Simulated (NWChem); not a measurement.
**LiI (Lithium Iodide) at SVWN5/def2-TZVP (density fitting with weigend coulomb fitting, core potential)**

Aim: a geometry optimisation of LiI (Lithium Iodide). 

The results are computed with NWChem 7.3.0.

2 further runs of the same task are left out: 1 that didn't finish, 1 set aside as unsound or not needed.

**Experimental background.**

From Huber and Herzberg, Constants of Diatomic Molecules, for the gas: bond length 2.39192 Å; harmonic wavenumber 498.16 cm⁻¹.

The results are compared with them further down.

## 1. The molecule

LiI has 2 atoms, charge 0, and is taken as a singlet. As SMILES, `[Li][I]`. Geometry: the measured bond length. The run starts from this shape.

Bond lengths: Li1–I2 2.392 Å.

## 2. A structure relaxation at SVWN5/def2-TZVP (density fitting with weigend coulomb fitting, core potential)

Input file test.nw:

```
echo
start test
title "ILi"
memory stack 880 mb heap 220 mb global 1100 mb

geometry units au
 Li     0.00000000     0.00000000     0.00000000
 I      0.00000000     0.00000000     4.52008127
end

basis spherical bse
 * library def2-TZVP
end

ecp bse
 I library def2-TZVP
end

basis "cd basis" spherical
 * library "weigend coulomb fitting"
end

dft
 xc slater vwn_5
 grid fine
 convergence energy 1e-08
 maxiter 100
 mulliken
 print low
end

driver
 tight
 maxiter 40
end

task dft optimize
task dft frequencies
```

Launch:

```sh
nwchem test.nw > test.out
```

The program printed:

```text
============================== echo of input deck ==============================
echo
start test
title "ILi"
memory stack 880 mb heap 220 mb global 1100 mb

geometry units au
 Li     0.00000000     0.00000000     0.00000000
 I      0.00000000     0.00000000     4.52008127
end

basis spherical bse
 * library def2-TZVP
end

ecp bse
 I library def2-TZVP
end

basis "cd basis" spherical
 * library "weigend coulomb fitting"
end

dft
 xc slater vwn_5
 grid fine
 convergence energy 1e-08
 maxiter 100
 mulliken
 print low
end

driver
 tight
 maxiter 40
end

task dft optimize
task dft frequencies
================================================================================

             Northwest Computational Chemistry Package (NWChem) 7.3.0
             --------------------------------------------------------

           Job information
           ---------------

    nwchem branch   = 7.3.0
    use scalapack   = T
    input           = test.nw
    prefix          = test.
    data base       = ./test.db
    status          = startup
    nproc           =        1

           Memory information
           ------------------

    heap     =     28835838 doubles =      220.0 Mbytes
    stack    =    115343355 doubles =      880.0 Mbytes
    global   =    144179200 doubles =     1100.0 Mbytes (distinct from heap & stack)
    total    =    288358393 doubles =     2200.0 Mbytes
    verify   = yes
    hardfail = no

           Directory information
           ---------------------

  0 permanent = .
  0 scratch   = .

                                NWChem Input Module
                                -------------------

                                        ILi
                                        ---
 ORDER OF PRIMARY AXIS IS BEING SET TO 4
 C4V symmetry detected

          ------
          auto-z
          ------
  no constraints, skipping    0.0000000000000000
  no constraints, skipping    0.0000000000000000

                             Geometry "geometry" -> ""
                             -------------------------

 Output coordinates in a.u. (scale by  1.000000000 to convert to a.u.)

  No.       Tag          Charge          X              Y              Z
 ---- ---------------- ---------- -------------- -------------- --------------
    1 Li                   3.0000     0.00000000     0.00000000    -4.27793406
    2 I                   53.0000     0.00000000     0.00000000     0.24214721

      Atomic Mass
      -----------

      Li                 7.016000
      I                126.900400

 Effective nuclear repulsion energy (a.u.)      35.1763586764

            Nuclear Dipole moment (a.u.)
            ----------------------------
        X                 Y               Z
 ---------------- ---------------- ----------------
     0.0000000000     0.0000000000    -0.0000000000

      Symmetry information
      --------------------

 Group name             C4v
 Group number             18
 Group order               8
 No. of unique centers     2

      Symmetry unique atoms

     1    2

                                Z-matrix (autoz)
                                --------

 Units are Angstrom for bonds and degrees for angles

      Type          Name      I     J     K     L     M      Value
      ----------- --------  ----- ----- ----- ----- ----- ----------
    1 Stretch                  1     2                       2.39192

            XYZ format geometry
            -------------------
     2
 geometry
 Li                    0.00000000     0.00000000    -2.26378538
 I                     0.00000000     0.00000000     0.12813879

 ==============================================================================
                                internuclear distances
 ------------------------------------------------------------------------------
       center one      |      center two      | atomic units |       a.u.
 ------------------------------------------------------------------------------
    2 I                |   1 Li               |     4.52008  |     4.52008
 ------------------------------------------------------------------------------
                         number of included internuclear distances:          1
 ==============================================================================

 Summary of "ao basis" -> "" (spherical)
 ------------------------------------------------------------------------------
       Tag                 Description            Shells   Functions and Types
 ---------------- ------------------------------  ------  ---------------------
 *                         def2-TZVP                  on all atoms

                 ECP       "ecp basis" -> "" (cartesian)
                -----
  [basis functions not shown]

 Summary of "cd basis" -> "" (spherical)
 ------------------------------------------------------------------------------
       Tag                 Description            Shells   Functions and Types
 ---------------- ------------------------------  ------  ---------------------
 *                  weigend coulomb fitting           on all atoms

                           NWChem Geometry Optimization
                           ----------------------------

                                        ILi

[... 122 lines left out ...]
   convergence    iter        energy       DeltaE   RMS-Dens  Diis-err    time
[... 14 lines left out ...]
    Exchange-Corr. energy =      -23.545217305928
[... 88 lines left out ...]
   convergence    iter        energy       DeltaE   RMS-Dens  Diis-err    time
[... 10 lines left out ...]
    Exchange-Corr. energy =      -23.545589003122
[... 63 lines left out ...]
            Nuclear Dipole moment (a.u.)
[... 49 lines left out ...]
           Coulomb energy =      264.673522203100
[... 85 lines left out ...]
   convergence    iter        energy       DeltaE   RMS-Dens  Diis-err    time
[... 10 lines left out ...]
    Exchange-Corr. energy =      -23.547915921076
[... 63 lines left out ...]
            Nuclear Dipole moment (a.u.)
[... 76 lines left out ...]
   convergence    iter        energy       DeltaE   RMS-Dens  Diis-err    time
[... 7 lines left out ...]
    Exchange-Corr. energy =      -23.547765083958
[... 63 lines left out ...]
            Nuclear Dipole moment (a.u.)
[... 77 lines left out ...]
   convergence    iter        energy       DeltaE   RMS-Dens  Diis-err    time
[... 7 lines left out ...]
    Exchange-Corr. energy =      -23.547783131832
[... 63 lines left out ...]
            Nuclear Dipole moment (a.u.)
[... 52 lines left out ...]
      Optimization converged
[... 108 lines left out ...]
   convergence    iter        energy       DeltaE   RMS-Dens  Diis-err    time
[... 7 lines left out ...]
    Exchange-Corr. energy =      -23.547816959324
[... 73 lines left out ...]
      One electron energy =     -562.703827953990
[... 57 lines left out ...]
   convergence    iter        energy       DeltaE   RMS-Dens  Diis-err    time
[... 10 lines left out ...]
    Exchange-Corr. energy =      -23.547815175697
[... 64 lines left out ...]
      One electron energy =     -562.703827957147
[... 57 lines left out ...]
   convergence    iter        energy       DeltaE   RMS-Dens  Diis-err    time
[... 10 lines left out ...]
    Exchange-Corr. energy =      -23.547815175148
[... 64 lines left out ...]
      One electron energy =     -562.775482691363
[... 57 lines left out ...]
   convergence    iter        energy       DeltaE   RMS-Dens  Diis-err    time
[... 10 lines left out ...]
    Exchange-Corr. energy =      -23.547197299146
[... 64 lines left out ...]
      One electron energy =     -562.703827953991
[... 57 lines left out ...]
   convergence    iter        energy       DeltaE   RMS-Dens  Diis-err    time
[... 10 lines left out ...]
    Exchange-Corr. energy =      -23.547815176085
[... 64 lines left out ...]
      One electron energy =     -562.703827956222
[... 57 lines left out ...]
   convergence    iter        energy       DeltaE   RMS-Dens  Diis-err    time
[... 10 lines left out ...]
    Exchange-Corr. energy =      -23.547815175404
[... 64 lines left out ...]
      One electron energy =     -562.632656502364
[... 57 lines left out ...]
   convergence    iter        energy       DeltaE   RMS-Dens  Diis-err    time
[... 10 lines left out ...]
    Exchange-Corr. energy =      -23.548439504354
[... 46 lines left out ...]
 d_dipole_x/<atom=   1,x> =     0.6163     [    2.9603]
[... 3 lines left out ...]
 d_dipole_x/<atom=   2,y> =     0.0000     [    0.0000]
[... 4 lines left out ...]
 d_dipole_y/<atom=   1,y> =     0.6163     [    2.9603]
[... 3 lines left out ...]
 d_dipole_y/<atom=   2,z> =     0.0000     [    0.0000]
[... 4 lines left out ...]
 d_dipole_z/<atom=   1,z> =     0.8025     [    3.8547]
[... 5 lines left out ...]
  derivative dipole written to ./test.fd_ddipole
[... 19 lines left out ...]
          ----------------------------------------------------
          MASS-WEIGHTED NUCLEAR HESSIAN (Hartree/Bohr/Bohr/Kamu)
          ----------------------------------------------------

               1            2            3            4            5            6
   ----- ----- ----- ----- -----
    1   -1.10363D-04
    2    0.00000D+00 -1.10363D-04
    3    0.00000D+00  0.00000D+00  9.00828D+00
    4    2.59501D-05  0.00000D+00  0.00000D+00 -6.10172D-06
    5    0.00000D+00  2.59501D-05  0.00000D+00  0.00000D+00 -6.10172D-06
    6    0.00000D+00  0.00000D+00 -2.11814D+00  0.00000D+00  0.00000D+00  4.98045D-01

          -------------------------------------------------
          NORMAL MODE EIGENVECTORS IN CARTESIAN COORDINATES
          -------------------------------------------------
                 (Frequencies expressed in cm-1)

                    1           2           3           4           5           6

 Frequency         -1.75       -1.75       -0.01        0.00        0.00      501.20

           1     0.36751     0.00000     0.00000     0.08641     0.00000     0.00000
[... 4 lines of this table left out ...]
           6     0.00000     0.00000    -0.08641     0.00000     0.00000     0.02032

 ----------------------------------------------------------------------------
 Normal Eigenvalue ||         Derivative Dipole Moments (debye/angs)
  Mode   [cm**-1]  ||      [d/dqX]             [d/dqY]           [d/dqZ]
 ------ ---------- || ------------------ ------------------ -----------------
    1       -1.754 ||       1.148               0.000             0.000
    2       -1.754 ||      -0.000               1.148             0.000
    3       -0.008 ||       0.000               0.000             0.000
    4        0.000 ||       0.000               0.000             0.000
    5        0.000 ||       0.000               0.000             0.000
    6      501.199 ||       0.000               0.000            -1.495
 ----------------------------------------------------------------------------

 ----------------------------------------------------------------------------
 Normal Eigenvalue ||                 Infra Red Intensities
  Mode   [cm**-1]  || [atomic units] [(debye/angs)**2] [(KM/mol)] [arbitrary]
 ------ ---------- || -------------- ----------------- ---------- -----------
    1       -1.754 ||    0.057133           1.318        55.696      16.236
    2       -1.754 ||    0.057133           1.318        55.696      16.236
    3       -0.008 ||    0.000000           0.000         0.000       0.000
    4        0.000 ||    0.000000           0.000         0.000       0.000
    5        0.000 ||    0.000000           0.000         0.000       0.000
    6      501.199 ||    0.096872           2.235        94.436      27.528
 ----------------------------------------------------------------------------

        Vibrational analysis via the FX method
  --- with translations and rotations projected out ---
  --- via the Eckart algorithm                      ---
 Dependent rotation vector no.                    3
  found in ECKART; assuming linear geometry
 Projected Nuclear Hessian trans-rot subspace norm:7.7037D-34
                         (should be close to zero!)

          --------------------------------------------------------
          MASS-WEIGHTED PROJECTED HESSIAN (Hartree/Bohr/Bohr/Kamu)
          --------------------------------------------------------

               1            2            3            4            5            6
   ----- ----- ----- ----- -----
    1    0.00000D+00
    2    0.00000D+00  0.00000D+00
    3    0.00000D+00  0.00000D+00  9.00828D+00
    4   -3.54841D-21  0.00000D+00  0.00000D+00  0.00000D+00
    5    0.00000D+00 -3.54841D-21  0.00000D+00  0.00000D+00  0.00000D+00
    6    0.00000D+00  0.00000D+00 -2.11814D+00  0.00000D+00  0.00000D+00  4.98045D-01

 center of mass
 --------------
 x =   0.00000000 y =   0.00000000 z =  -0.01379738

 moments of inertia (a.u.)
 ------------------
         133.277868944503           0.000000000000           0.000000000000
           0.000000000000         133.277868944503           0.000000000000
           0.000000000000           0.000000000000           0.000000000000

 Rotational Constants
 --------------------
 A=   0.000000 cm-1  (  0.000000 K)
 B=   0.451689 cm-1  (  0.649865 K)
 C=   0.451689 cm-1  (  0.649865 K)

 Temperature                      =   298.15K
 frequency scaling parameter      =   1.0000

 Linear Molecule

 Zero-Point correction to Energy  =    0.716 kcal/mol  (  0.001141 au)
 Thermal correction to Energy     =    2.337 kcal/mol  (  0.003724 au)
 Thermal correction to Enthalpy   =    2.929 kcal/mol  (  0.004668 au)

 Total Entropy                    =   55.385 cal/mol-K
   - Translational                =   40.570 cal/mol-K (mol. weight = 133.9164)
   - Rotational                   =   14.160 cal/mol-K (symmetry #  =        1)
   - Vibrational                  =    0.655 cal/mol-K

 Cv (constant volume heat capacity) =    6.213 cal/mol-K
   - Translational                  =    2.979 cal/mol-K
   - Rotational                     =    1.986 cal/mol-K
   - Vibrational                    =    1.247 cal/mol-K

          -------------------------------------------------
          NORMAL MODE EIGENVECTORS IN CARTESIAN COORDINATES
          -------------------------------------------------
             (Projected Frequencies expressed in cm-1)

                    1           2           3           4           5           6

 P.Frequency       -0.00        0.00        0.00        0.00        0.00      501.20

           1     0.00000     0.37753     0.00000     0.00000     0.00000     0.00000
[... 4 lines of this table left out ...]
           6    -0.08641     0.00000     0.00000     0.00000     0.00000     0.02032

 ----------------------------------------------------------------------------
 Normal Eigenvalue ||    Projected Derivative Dipole Moments (debye/angs)
  Mode   [cm**-1]  ||      [d/dqX]             [d/dqY]           [d/dqZ]
 ------ ---------- || ------------------ ------------------ -----------------
    1       -0.000 ||       0.000               0.000             0.000
    2        0.000 ||       1.118               0.000             0.000
    3        0.000 ||       0.000               1.118             0.000
    4        0.000 ||      -0.263               0.000             0.000
    5        0.000 ||       0.000              -0.263             0.000
    6      501.199 ||       0.000               0.000            -1.495
 ----------------------------------------------------------------------------

 ----------------------------------------------------------------------------
 Normal Eigenvalue ||           Projected Infra Red Intensities
  Mode   [cm**-1]  || [atomic units] [(debye/angs)**2] [(KM/mol)] [arbitrary]
 ------ ---------- || -------------- ----------------- ---------- -----------
    1       -0.000 ||    0.000000           0.000         0.000       0.000
    2        0.000 ||    0.054140           1.249        52.778      15.385
    3        0.000 ||    0.054140           1.249        52.778      15.385
    4        0.000 ||    0.002993           0.069         2.918       0.851
    5        0.000 ||    0.002993           0.069         2.918       0.851
    6      501.199 ||    0.096872           2.235        94.436      27.528
 ----------------------------------------------------------------------------

 vib:animation  F

 Task  times  cpu:       24.6s     wall:       24.6s
 Total times  cpu:       31.3s     wall:       31.3s
```

Run time: 32 s. Hardware: 1 thread of Intel Xeon Platinum 8375C at 2.90GHz (Ice Lake), shared host; peak memory 0.13 GiB.

The path in brief:

```csv
step,energy from the first frame kept (eV)
0,0.0000
1,-0.0011
2,-0.0015
3,-0.0015
4,-0.0015
```

After the run. Bond lengths: Li1–I2 2.369 Å.

## 3. Summary of results

At SVWN5/def2-TZVP (density fitting with weigend coulomb fitting, core potential):

| quantity | value |
| --- | --- |
| total energy at the end | -304.75262 Eh |
| bond length | 2.369 Å |
| harmonic wavenumber | 501 cm⁻¹ |
| zero-point energy | 3.0 kJ/mol |
| ideal-gas entropy at 298.15 K (symmetry number 1 as used) | 55.4 cal/(mol K) |

What this shows: At the final geometry: Bond lengths: Li1–I2 2.369 Å. The one mode is real, so the shape is a minimum at this level. The optimisation took 5 steps and changed the energy by -0.002 eV. Experiment gives 2.392 Å for the bond length (Huber and Herzberg, Constants of Diatomic Molecules), so the computed value is 0.023 Å (0.9 %) too low. Experiment gives 498 cm⁻¹ for the harmonic wavenumber (Huber and Herzberg, Constants of Diatomic Molecules), so the computed value is 3 cm⁻¹ (0.6 %) too high.
